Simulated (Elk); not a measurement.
## Ag under changes of volume

One of the cells (18.052 Å³/atom); the others are scaled copies at fixed shape and fractional positions:

```
Ag
1.0
     1.47305    0.85046    7.20465
    -1.47305    0.85046    7.20465
     0.00000   -1.70093    7.20465
Ag
3
Cartesian
  0.0000 0.0000 4.8044
  0.0000 0.0000 16.8096
  0.0000 0.0000 0.0000
```

This isn't the form of Ag at room conditions, which is fcc.

| Quantity | Value |
| --- | --- |
| Program | Elk 11.2.3 (patched build) |
| Functional | PBEsol |
| Potentials or basis | APW+lo converged |
| rgkmax | 10 |
| k mesh | 10 × 10 × 10 |
| Occupations | fermi-dirac, width 0.05 eV |
| Spin | no spin polarisation |

```tsv
volume (Å³/atom)	energy over the lowest point (meV/atom)	largest force (eV/Å)
16.968	0.00	0.005
17.330	6.45	0.003
17.691	17.30	0.003
18.052	31.97	0.002
18.413	49.90	0.002
18.774	70.69	0.002
19.135	?	?
```

Question: What does the run at 19.135 Å³/atom give?

Answer: Energy over the lowest point 93.93 meV/atom; largest force 0.001 eV/Å.

Worked out: A Birch-Murnaghan fit of order 3 (a polynomial in V^(-2/3)) to the other rows has its minimum at 16.70 Å³/atom, just outside them, with B0 = V·E''(V) = 116 GPa and B' = 5.6 at fixed shape and positions, which overstates the stiffness. It gives 93.90 meV/atom at 19.135 Å³/atom, against the run's 93.93.

Energies are extrapolated to zero smearing.

Timing: 7 timed runs behind this (PBEsol equation of state; inputs of 3 atoms) took 4.2 to 4.6 min of wall time each (median 4.5 min), on 4 threads of Arm Neoverse V1. Launch command: `OMP_NUM_THREADS=4 elk`. The hosts were shared with other jobs, which can slow a run.
